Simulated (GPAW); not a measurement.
The system is Co3Ir.

```
Ir Co
1.0
     3.58256    0.00000    0.00000
     0.00000    3.58256    0.00000
     0.00000    0.00000    3.58256
Ir Co
1 3
Direct
  0.00000 0.00000 0.00000
  0.50000 0.50000 0.00000
  0.50000 0.00000 0.50000
  0.00000 0.50000 0.50000
```

The cell comes from a database or a generator and needn't be the stable form of this composition.

```yaml
Program: GPAW 26.7.0
Task: relaxation of cell and atoms
Functional: PBEsol
Dispersion: D4
Potentials_or_basis: PAW data sets generated in the run's folder for this functional
Cutoff: 600 eV
Basis: pw
k_mesh: 6 × 6 × 6
Occupations: fermi-dirac, width 0.05 eV
Spin: collinear spin, ferromagnetic start
Starting_moments: "[0.6, 2.0, 2.0, 2.0] μB"
```

At the start: pressure -10.1 GPa; volume 11.50 Å³/atom.

Where does the relaxation end?

Over 4 steps the energy falls by 13.3 meV/atom and the volume is 11.05 Å³/atom (-3.9 %); space group Pm-3m (No. 221, to 0.05 Å); moment 3.43 μB per cell.

Step by step:
| step | energy change (eV) | largest force (eV/Å) | pressure (GPa) | volume (Å³) |
| --- | --- | --- | --- | --- |
| 1 | 0.0000 | 0.0000 | -10.15 | 45.98 |
| 2 | -0.0197 | 0.0000 | -8.49 | 45.62 |
| 3 | -0.0502 | 0.0000 | 1.65 | 43.92 |
| 4 | -0.0531 | 0.0000 | -0.14 | 44.18 |

Final structure:
```xyz
4
Lattice="3.5352 0.0000 0.0000 0.0000 3.5352 0.0000 0.0000 0.0000 3.5352" Properties=species:S:1:pos:R:3 pbc="T T T"
Ir    0.0000    0.0000    0.0000
Co    1.7676    1.7676    0.0000
Co    1.7676    0.0000    1.7676
Co    0.0000    1.7676    1.7676
```

Caveat: each step starts from the last one's moments, so a moment once lost doesn't come back; the real-space grid changes only in steps as the cell moves; pairwise dispersion overbinds metals, which lowers pressure and volume.

Timing: the PBEsol+D4 cell relaxation behind this (4 atoms in its input) needed 1.8 min on one thread of AMD EPYC 9R45 (Zen 5). The host was shared with other jobs, which can slow a run.
